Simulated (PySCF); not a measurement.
# CH5BClP (SMILES CB(P)Cl) at PBE/3-21G

What is the vertical ionisation energy of CH5BClP at PBE/3-21G? 

Program for the calculation: PySCF 2.14.0.

### Step 1. The structure to begin with

CH5BClP has 9 atoms, charge 0, and is taken as a singlet. As SMILES, `CB(P)Cl`. The shape is that of a GFN2-xTB optimisation. This is one conformer, not always the lowest.

Bond lengths: C1–B2 1.579 Å, B2–P3 1.903 Å, B2–Cl4 1.712 Å, C1–H5 1.091 Å, C1–H6 1.089 Å, C1–H7 1.087 Å, P3–H8 1.382 Å, P3–H9 1.381 Å. Some angles: C1–B2–P3 121.7°, C1–B2–Cl4 120.2°, P3–B2–Cl4 117.6°, B2–C1–H5 109.3°, B2–C1–H6 112.5°, B2–C1–H7 113.4°, B2–P3–H8 98.4°, B2–P3–H9 98.6°, H5–C1–H6 105.8°, H5–C1–H7 107.2°.

### Step 2. A single-point energy at PBE/3-21G

File start.xyz:

```xyz
9
CH5BClP
C     -0.104010     1.173610    -0.518770
B     -0.220220    -0.393650    -0.369930
P      0.906160    -1.373220     0.810870
Cl    -1.229290    -1.287310    -1.425480
H      0.849320     1.422560    -0.988050
H     -0.103370     1.684690     0.442660
H     -0.887940     1.609040    -1.133070
H     -0.025350    -2.287020     1.266340
H      0.814710    -0.548720     1.915420
```

File calc.py:

```python
# CB(P)Cl
from pyscf import gto, dft

system = gto.Mole()
system.atom = 'start.xyz'
system.max_memory = 1860
system.basis = '3-21g'
system.charge = 0
system.spin = 0
system.verbose = 3
system.build()

myscf = dft.RKS(system)
myscf.xc = 'pbe'
myscf.conv_tol = 1e-10
myscf.grids.level = 4
myscf.kernel()
if not myscf.converged:
    myscf = myscf.newton().run(myscf.mo_coeff, myscf.mo_occ)

energy = myscf.e_tot
print(f'total energy: {energy:.8f} hartree')
```

Launch:

```sh
OMP_NUM_THREADS=1 python calc.py
```

What it wrote:

```text
converged SCF energy = -862.763370165235
total energy: -862.76337017 hartree
```

Wall time 7.2 s (1 thread of Arm Neoverse V1, shared host); peak memory 0.31 GiB.

### Step 3. The doublet cation at the same level

File input.py:

```python
from pyscf import gto, dft

molecule = gto.Mole()
molecule.atom = '''
C     -0.196550     2.217801    -0.980333
B     -0.416155    -0.743891    -0.699066
P      1.712394    -2.595010     1.532322
Cl    -2.323021    -2.432663    -2.693767
H      1.604982     2.688249    -1.867144
H     -0.195341     3.183603     0.836506
H     -1.677963     3.040645    -2.141192
H     -0.047905    -4.321841     2.393036
H      1.539579    -1.036931     3.619619
'''
molecule.charge = 1
molecule.spin = 1
molecule.verbose = 4
molecule.basis = '3-21g'
molecule.unit = 'bohr'
molecule.max_memory = 1860
molecule.build()

calc0 = dft.UKS(molecule, xc='pbe')
calc0.conv_tol = 1e-10
calc0.grids.level = 4
calc0.kernel()
if not calc0.converged:
    calc0 = calc0.newton().run(calc0.mo_coeff, calc0.mo_occ)

e_tot = calc0.e_tot
print('E(%s) = %.9f' % ('PBE', e_tot))
```

Launch:

```sh
OMP_NUM_THREADS=1 python input.py
```

What it wrote:

```text
PySCF version 2.14.0

[INPUT] num. atoms = 9
[INPUT] num. electrons = 47
[INPUT] charge = 1
[INPUT] spin (= nelec alpha-beta = 2S) = 1
[INPUT] symmetry False subgroup None
[INPUT] Mole.unit = bohr
[INPUT] Symbol           X                Y                Z      unit          X                Y                Z       unit  Magmom
[INPUT]  1 C     -0.104009780806   1.173609747556  -0.518769882713 AA   -0.196550000000   2.217801000000  -0.980333000000 Bohr   0.0
[INPUT]  2 B     -0.220219742210  -0.393650164608  -0.369929796129 AA   -0.416155000000  -0.743891000000  -0.699066000000 Bohr   0.0
[INPUT]  3 P      0.906159880916  -1.373220154110   0.810869882191 AA    1.712394000000  -2.595010000000   1.532322000000 Bohr   0.0
[INPUT]  4 Cl    -1.229289773689  -1.287309821448  -1.425480107928 AA   -2.323021000000  -2.432663000000  -2.693767000000 Bohr   0.0
[INPUT]  5 H      0.849319898337   1.422560108078  -0.988050054306 AA    1.604982000000   2.688249000000  -1.867144000000 Bohr   0.0
[INPUT]  6 H     -0.103370005558   1.684690156217   0.442659911998 AA   -0.195341000000   3.183603000000   0.836506000000 Bohr   0.0
[INPUT]  7 H     -0.887939780367   1.609040040498  -1.133070010604 AA   -1.677963000000   3.040645000000  -2.141192000000 Bohr   0.0
[INPUT]  8 H     -0.025350234289  -2.287019766420   1.266340116111 AA   -0.047905000000  -4.321841000000   2.393036000000 Bohr   0.0
[INPUT]  9 H      0.814710121211  -0.548720254496   1.915419887013 AA    1.539579000000  -1.036931000000   3.619619000000 Bohr   0.0

nuclear repulsion = 185.191740404946
number of shells = 34
number of NR pGTOs = 99
number of NR cGTOs = 54
basis = 3-21g
ecp = {}

******** <class 'pyscf.dft.uks.UKS'> ********
method = UKS
initial guess = minao
damping factor = 0
level_shift factor = 0
DIIS = <class 'pyscf.scf.diis.CDIIS'>
diis_start_cycle = 1
diis_space = 8
diis_damp = 0
SCF conv_tol = 1e-10
SCF conv_tol_grad = None
SCF max_cycles = 50
direct_scf = True
direct_scf_tol = 1e-13
number electrons alpha = 24  beta = 23
XC library pyscf.dft.libxc version 7.0.0
    S. Lehtola, C. Steigemann, M. J.T. Oliveira, and M. A.L. Marques.,  SoftwareX 7, 1–5 (2018)
XC functionals = pbe
    J. P. Perdew, K. Burke, and M. Ernzerhof.,  Phys. Rev. Lett. 77, 3865 (1996)
    J. P. Perdew, K. Burke, and M. Ernzerhof.,  Phys. Rev. Lett. 78, 1396 (1997)
    J. P. Perdew, K. Burke, and M. Ernzerhof.,  Phys. Rev. Lett. 77, 3865 (1996)
    J. P. Perdew, K. Burke, and M. Ernzerhof.,  Phys. Rev. Lett. 78, 1396 (1997)
radial grids:
    Treutler-Ahlrichs [JCP 102, 346 (1995); DOI:10.1063/1.469408] (M4) radial grids

becke partition: Becke, JCP 88, 2547 (1988); DOI:10.1063/1.454033
pruning grids: <function nwchem_prune>
grids dens level: 4
symmetrized grids: False
atomic radii adjust function: <function treutler_atomic_radii_adjust>
small_rho_cutoff = 0
Set gradient conv threshold to 1e-05
tot grids = 193016
init E= -862.433883527237
[... the frontier-level lines of each cycle are left out ...]


cycle= 1 E= -862.360357924531  delta_E= 0.0735  |g|= 0.292  |ddm|= 2.07
cycle= 2 E= -862.063121753668  delta_E= 0.297  |g|= 0.66  |ddm|=  1.5
cycle= 3 E= -862.399561582029  delta_E= -0.336  |g|= 0.153  |ddm|= 1.28
cycle= 4 E= -862.416216033355  delta_E= -0.0167  |g|= 0.0685  |ddm|= 0.451
cycle= 5 E= -862.420417482103  delta_E= -0.0042  |g|= 0.0137  |ddm|= 0.166
cycle= 6 E= -862.420523530883  delta_E= -0.000106  |g|= 0.0086  |ddm|= 0.0338
cycle= 7 E= -862.420575000721  delta_E= -5.15e-05  |g|= 0.00343  |ddm|= 0.0234
cycle= 8 E= -862.420587330735  delta_E= -1.23e-05  |g|= 0.000678  |ddm|= 0.00773
cycle= 9 E= -862.420587718228  delta_E= -3.87e-07  |g|= 0.000205  |ddm|= 0.00183
cycle= 10 E= -862.420587761541  delta_E= -4.33e-08  |g|= 5.11e-05  |ddm|= 0.000407
cycle= 11 E= -862.420587764208  delta_E= -2.67e-09  |g|= 1.4e-05  |ddm|= 0.00014
cycle= 12 E= -862.420587764384  delta_E= -1.76e-10  |g|= 3.28e-06  |ddm|= 3.5e-05
cycle= 13 E= -862.420587764395  delta_E= -1.11e-11  |g|= 4.53e-07  |ddm|= 8.51e-06
Extra cycle  E= -862.420587764391  delta_E= 3.87e-12  |g|= 1.03e-06  |ddm|= 3.26e-06
converged SCF energy = -862.420587764391  <S^2> = 0.75229012  2S+1 = 2.0022888
E(PBE) = -862.420587764
```

Wall time 16 s (1 thread of Arm Neoverse V1, shared host); peak memory 0.32 GiB.

### Step 4. Results

At PBE/3-21G:

| quantity | value |
| --- | --- |
| singlet CH5BClP: total energy | -862.76337 Eh |
| singlet CH5BClP: dipole moment | 1.79 D |
| singlet CH5BClP: HOMO energy | -6.18 eV |
| singlet CH5BClP: LUMO energy | -2.01 eV |
| singlet CH5BClP: HOMO–LUMO gap | 4.17 eV |
| doublet cation: total energy | -862.42059 Eh |
| doublet cation: HOMO energy (highest over α and β) | -13.17 eV |
| doublet cation: LUMO energy (lowest over α and β) | -12.38 eV |
| doublet cation: ⟨S²⟩ | 0.752 |
| vertical ionisation energy (to the doublet cation) | 9.328 eV |

In words: The vertical ionisation energy comes to 9.33 eV (900 kJ/mol). −ε(HOMO) before ionisation, 6.18 eV, is 3.14 eV below this ionisation energy. Mulliken charges (singlet CH5BClP) run from -0.84 on C1 to +0.23 on H5.
